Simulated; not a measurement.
**CH₆InP: single points with varied inputs**

Aim: run CH₆InP under a spread of inputs, and see what each costs and gives.

The runs use an electronic-structure code, Gaussian basis; the settings change from run to run.

1 further run of the same task is left out (for a known fault of the program).

### 1 The geometry

The geometry comes from an earlier relaxation with PBE0-D4 in a triple-zeta def2 set; it is a stationary point, not always the lowest conformer. In takes a core potential in def2 sets; no spin-orbit term is included.

SMILES `[CH3][InH][PH2]`, 9 atoms, charge 0, spin multiplicity 1.

Atoms are counted from 1 here; the program's logs count them from 0.

Bond lengths: C1–In2 2.153 Å, C1–H4 1.091 Å, C1–H5 1.090 Å, C1–H6 1.093 Å, In2–P3 2.500 Å, In2–H7 1.730 Å, P3–H8 1.420 Å, P3–H9 1.421 Å. Angles: In2–C1–H4 110.4°, In2–C1–H5 111.3°, In2–C1–H6 109.1°, H4–C1–H5 109.4°, H4–C1–H6 107.9°, H5–C1–H6 108.6°, C1–In2–P3 119.4°, C1–In2–H7 122.5°, P3–In2–H7 118.0°, In2–P3–H8 94.1°, In2–P3–H9 94.0°, H8–P3–H9 94.3°.

### 2 r2SCAN50/def2-TZVPP

This run has atoms shaken by 0.03 Å, high accuracy, the search for lower states set to light.

The input, in.yaml:

```yaml
crystal:
  periodic: [false, false, false]
  atoms:
    - {symbol: C, position_ang: [-0.950775, 1.119226, -0.919050]}
    - {symbol: In, position_ang: [0.673323, -0.237190, -0.446929]}
    - {symbol: P, position_ang: [0.338210, -1.935647, 1.357307]}
    - {symbol: H, position_ang: [-1.016162, 1.118392, -2.010923]}
    - {symbol: H, position_ang: [-1.870604, 0.719568, -0.503468]}
    - {symbol: H, position_ang: [-0.688738, 2.144807, -0.613266]}
    - {symbol: H, position_ang: [2.187636, -0.170647, -1.173827]}
    - {symbol: H, position_ang: [1.633168, -1.665592, 1.970762]}
    - {symbol: H, position_ang: [-0.313675, -1.014372, 2.273172]}
basis:
  gaussian: {orbitals: def2-TZVPP}
hamiltonian: {xc: {name: r2SCAN50}}
accuracy: high
scf: {lower_state_search: light}
output: {forces: true}
```

The run is started by

```console
dft run in.yaml --threads 2 --pin off --events-out ev --progress --plain --max-ram 4352MiB
```

Standard output, shortened:

```text
Functional definition: r2SCAN50
  name "r2SCAN50"
  cite "Bursch, Neugebauer, Ehlert & Grimme, J. Chem. Phys. 156, 134105 (2022) doi:10.1063/5.0086040"
  cite "Furness, Kaplan, Ning, Perdew & Sun, J. Phys. Chem. Lett. 11, 8208 (2020) doi:10.1021/acs.jpclett.0c02405"
  cite "Furness, Kaplan, Ning, Perdew & Sun, J. Phys. Chem. Lett. 11, 9248 (2020) doi:10.1021/acs.jpclett.0c03077"
  parent r2scan
[...]
3826 factors; integrals over basis functions are off by at most 2.1e-8 eV
[...]
mean field -15596.26308389 eV, -573.1520968061 hartree, gradient 4.5e-8 eV, S^2 0.000000; 0 other end points of the search recorded, 0 dependent functions left out
[...]
reference -15596.26308462 eV, -573.1520968331 hartree; 24, 24 occupied and 183, 183 virtual orbitals, 3826 factors
Total energy: -15596.26308462 eV, -573.1520968331 hartree
Atom 0 at    -0.950775     1.119226    -0.919050 Å, force     0.625915    -0.165254    -0.518647 eV/Å
Atom 1 at     0.673323    -0.237190    -0.446929 Å, force    -0.556240     0.302086     0.507443 eV/Å
Atom 2 at     0.338210    -1.935647     1.357307 Å, force     0.535290     0.828478     1.052275 eV/Å
Atom 3 at    -1.016162     1.118392    -2.010923 Å, force    -0.142079     0.076649     0.344139 eV/Å
Atom 4 at    -1.870604     0.719568    -0.503468 Å, force     0.143216     0.509395     0.043939 eV/Å
Atom 5 at    -0.688738     2.144807    -0.613266 Å, force    -0.444166    -0.710185     0.053366 eV/Å
Atom 6 at     2.187636    -0.170647    -1.173827 Å, force     0.373678    -0.020293    -0.276964 eV/Å
Atom 7 at     1.633168    -1.665592     1.970762 Å, force    -0.780304    -0.275646    -0.528336 eV/Å
Atom 8 at    -0.313675    -1.014372     2.273172 Å, force     0.244690    -0.545229    -0.677216 eV/Å
Dipole moment:    -0.030593     0.248590    -0.156363 e Å
```

It took 29 s on 2 threads of Arm Neoverse V2, shared host; peak memory 1.2 GiB.

Largest force 1.442 eV/Å, dipole 1.42 D.

### 3 B2GP-PLYP/def2-TZVPP

This run has relativity set to none.

The input, in.yaml:

```yaml
crystal:
  periodic: [false, false, false]
  atoms:
    - {symbol: C, position_ang: [-0.934397, 1.089757, -0.928583]}
    - {symbol: In, position_ang: [0.695574, -0.214400, -0.400640]}
    - {symbol: P, position_ang: [0.363326, -1.932828, 1.384762]}
    - {symbol: H, position_ang: [-1.042910, 1.144030, -2.013048]}
    - {symbol: H, position_ang: [-1.871042, 0.749957, -0.487205]}
    - {symbol: H, position_ang: [-0.720747, 2.096571, -0.561684]}
    - {symbol: H, position_ang: [2.213668, -0.187989, -1.230490]}
    - {symbol: H, position_ang: [1.628400, -1.700057, 1.987397]}
    - {symbol: H, position_ang: [-0.331870, -1.045041, 2.249492]}
basis:
  gaussian: {orbitals: def2-TZVPP}
hamiltonian: {xc: {name: B2GP-PLYP}, pseudopotentials: {relativity: none}}
output: {forces: true}
```

The command is unchanged.

Standard output, shortened:

```text
Functional definition: B2GP-PLYP
  name "B2GP-PLYP"
  cite "Karton, Tarnopolsky, Lamère, Schatz & Martin, J. Phys. Chem. A 112, 12868 (2008) doi:10.1021/jp801805p"
  cite "Becke, Phys. Rev. A 38, 3098 (1988) doi:10.1103/PhysRevA.38.3098"
  cite "Lee, Yang & Parr, Phys. Rev. B 37, 785 (1988) doi:10.1103/PhysRevB.37.785"
[...]
1365 factors; integrals over basis functions are off by at most 1.2e-3 eV
[...]
mean field -15577.49668529 eV, -572.4624443779 hartree, gradient 4.8e-6 eV, S^2 0.000000; 0 other end points of the search recorded, 0 dependent functions left out
10 core orbitals not correlated: weight in the atoms' cores, before any rotation towards them, 1.000 or more for the frozen orbitals, at most 0.000 for the correlated occupied ones
reference -15577.49682544 eV, -572.4624495284 hartree; 14, 14 occupied and 183, 183 virtual orbitals, 1365 factors
second order -19.92892130 eV of doubles, -0.00000000 eV of singles
[...]
Total energy: -15584.67123711 eV, -572.7261042942 hartree
Atom 0 at    -0.934397     1.089757    -0.928583 Å, force    -0.127939     0.119301    -0.056214 eV/Å
Atom 1 at     0.695574    -0.214400    -0.400640 Å, force     0.092252    -0.011720    -0.042512 eV/Å
Atom 2 at     0.363326    -1.932828     1.384762 Å, force     0.089397     0.157030     0.220616 eV/Å
Atom 3 at    -1.042910     1.144030    -2.013048 Å, force     0.010440    -0.008101     0.154373 eV/Å
Atom 4 at    -1.871042     0.749957    -0.487205 Å, force     0.137538     0.049873    -0.065652 eV/Å
Atom 5 at    -0.720747     2.096571    -0.561684 Å, force    -0.030598    -0.139988    -0.049128 eV/Å
Atom 6 at     2.213668    -0.187989    -1.230490 Å, force    -0.086536     0.004050     0.041456 eV/Å
Atom 7 at     1.628400    -1.700057     1.987397 Å, force    -0.160620    -0.046015    -0.084837 eV/Å
Atom 8 at    -0.331870    -1.045041     2.249492 Å, force     0.076068    -0.124428    -0.118103 eV/Å
Dipole moment:    -0.050310     0.248931    -0.064899 e Å
```

Run time: 14 s. Hardware: 2 threads of Arm Neoverse V2, shared host; peak memory 0.66 GiB.

Largest force 0.285 eV/Å, dipole 1.26 D.

### 4 wB97X-V/ANO-RCC-VTZP

Set apart from the defaults: unrestricted orbitals.

in.yaml, as its differences from that of step 3:

```diff
@@ -13,4 +13,5 @@
 basis:
-  gaussian: {orbitals: def2-TZVPP}
-hamiltonian: {xc: {name: B2GP-PLYP}, pseudopotentials: {relativity: none}}
+  gaussian: {orbitals: ANO-RCC-VTZP}
+magnetization: {spin_polarized: true, initial_magnetization: 0}
+hamiltonian: {xc: {name: wB97X-V}}
 output: {forces: true}
```

Same command.

Standard output, shortened:

```text
Functional definition: wB97X-V
  name "wB97X-V"
  cite "Mardirossian & Head-Gordon, Phys. Chem. Chem. Phys. 16, 9904 (2014) doi:10.1039/C3CP54374A"
  cite "Becke, J. Chem. Phys. 107, 8554 (1997) doi:10.1063/1.475007"
  cite "Vydrov & Van Voorhis, J. Chem. Phys. 133, 244103 (2010) doi:10.1063/1.3521275"
[...]
      + integral(e_c_pw_opposite_spin*poly(b97_u_opposite, cos0, cos1)) + vv10(b, c)
1607 factors; their error is unknown
382 factors; integrals over basis functions are off by at most 7.6e-6 eV
[...]
mean field -170465.87656357 eV, -6264.5054177901 hartree, gradient 6.5e-5 eV, S^2 0.000000; 0 other end points of the search recorded, 0 dependent functions left out
[...]
reference -170465.87655970 eV, -6264.5054176479 hartree; 38, 38 occupied and 178, 178 virtual orbitals, 1607 factors
Total energy: -170465.87655970 eV, -6264.5054176479 hartree
Relativity: scalar
Atom 0 at    -0.934397     1.089757    -0.928583 Å, force     0.110364    -0.069281     0.041646 eV/Å
Atom 1 at     0.695574    -0.214400    -0.400640 Å, force     0.000123    -0.053422    -0.026796 eV/Å
Atom 2 at     0.363326    -1.932828     1.384762 Å, force     0.051949     0.144561     0.019918 eV/Å
Atom 3 at    -1.042910     1.144030    -2.013048 Å, force    -0.016556     0.012537    -0.008170 eV/Å
Atom 4 at    -1.871042     0.749957    -0.487205 Å, force    -0.020043     0.012244    -0.003891 eV/Å
Atom 5 at    -0.720747     2.096571    -0.561684 Å, force    -0.022968     0.021117    -0.006175 eV/Å
Atom 6 at     2.213668    -0.187989    -1.230490 Å, force    -0.067143     0.010435     0.046223 eV/Å
Atom 7 at     1.628400    -1.700057     1.987397 Å, force    -0.057140    -0.026959    -0.025742 eV/Å
Atom 8 at    -0.331870    -1.045041     2.249492 Å, force     0.021414    -0.051232    -0.037013 eV/Å
Dipole moment:    -0.042491     0.269593    -0.075566 e Å
```

It took 47 s on 2 threads of Arm Neoverse V2, shared host; peak memory 1.1 GiB.

Largest force 0.155 eV/Å, dipole 1.36 D, ⟨S²⟩ 0.000.

### 5 SVWN5/def2-mTZVPP

Options: unrestricted orbitals, coordinates scaled by 1.25, a grid of angular degree 47.

The input, in.yaml:

```yaml
crystal:
  periodic: [false, false, false]
  atoms:
    - {symbol: C, position_ang: [-1.167996, 1.362197, -1.160729]}
    - {symbol: In, position_ang: [0.869467, -0.268000, -0.500800]}
    - {symbol: P, position_ang: [0.454157, -2.416036, 1.730953]}
    - {symbol: H, position_ang: [-1.303638, 1.430037, -2.516309]}
    - {symbol: H, position_ang: [-2.338803, 0.937447, -0.609007]}
    - {symbol: H, position_ang: [-0.900934, 2.620713, -0.702105]}
    - {symbol: H, position_ang: [2.767085, -0.234987, -1.538113]}
    - {symbol: H, position_ang: [2.035501, -2.125071, 2.484246]}
    - {symbol: H, position_ang: [-0.414838, -1.306302, 2.811865]}
basis:
  gaussian: {orbitals: def2-mTZVPP, final_grid: {core_spheres: 20, valence_spheres: 16, degree: 47}}
magnetization: {spin_polarized: true, initial_magnetization: 0}
hamiltonian: {xc: {name: SVWN5}}
```

Launched as before.

Standard output:

```text
Functional definition: SVWN5
  name "SVWN5"
  cite "Dirac, Proc. Camb. Phil. Soc. 26, 376 (1930) doi:10.1017/S0305004100016108"
  cite "Slater, Phys. Rev. 81, 385 (1951) doi:10.1103/PhysRev.81.385"
  cite "Vosko, Wilk & Nusair, Can. J. Phys. 58, 1200 (1980) doi:10.1139/p80-159"
  exchange = slater_x
  correlation = vwn5_c
1143 factors; their error is unknown
mean field evaluation 1: about -15528.5662 eV, gradient 4.2e1 eV
mean field evaluation 2: about -15473.0457 eV, gradient 7.8e1 eV
mean field evaluation 4: about -15531.0836 eV, gradient 2.8e1 eV
mean field evaluation 8: about -15537.9879 eV, gradient 2.8e-1 eV
mean field evaluation 16: about -15537.9691 eV, gradient 6.1e-3 eV
mean field -15537.96905875 eV, -571.0098308955 hartree, gradient 3.1e-5 eV, S^2 0.000000; 0 other end points of the search recorded, 0 dependent functions left out
reference -15537.96911965 eV, -571.0098331336 hartree; 24, 24 occupied and 88, 88 virtual orbitals, 1143 factors
Total energy: -15537.96911965 eV, -571.0098331336 hartree
```

Wall time 1.7 s (2 threads of Arm Neoverse V2, shared host).

⟨S²⟩ 0.000.

(Part 1 of 2 ends here.)
